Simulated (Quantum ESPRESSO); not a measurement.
HfB: equation of state with PBE

Crystal: HfB.

```
Hf B
1.0
     0.00000    2.31000    2.31000
     2.31000    0.00000    2.31000
     2.31000    2.31000    0.00000
Hf B
1 1
Direct
  0.50000 0.50000 0.50000
  0.00000 0.00000 0.00000
```

```yaml
Program: Quantum ESPRESSO 7.5
Task: equation of state
Functional: PBE
Potentials_or_basis: SSSP 1.3 efficiency PBE
Cutoff: 816 eV
Density_cutoff: 5987 eV
k_mesh: 10 × 10 × 10
Occupations: fermi-dirac, width 0.05 eV
Spin: no spin polarisation
```

```
Equilibrium volume : 14.16 Å³/atom (rough: see the caveat)
Bulk modulus       : 169 GPa (rough)
```

Energy against volume, from the lowest point:
| volume (Å³/atom) | energy (meV/atom) |
| --- | --- |
| 11.587 | 290.50 |
| 11.833 | 219.06 |
| 12.080 | 157.93 |
| 12.326 | 106.22 |
| 12.573 | 63.14 |
| 12.819 | 27.96 |
| 13.066 | 0.00 |

All runs of the series together: 75 s on 1 thread of Arm Neoverse V2, with other jobs on the host.

Caveat: the minimum lies near or beyond the end of the volumes run. Spin-orbit coupling is left out, which matters for the levels of Hf.
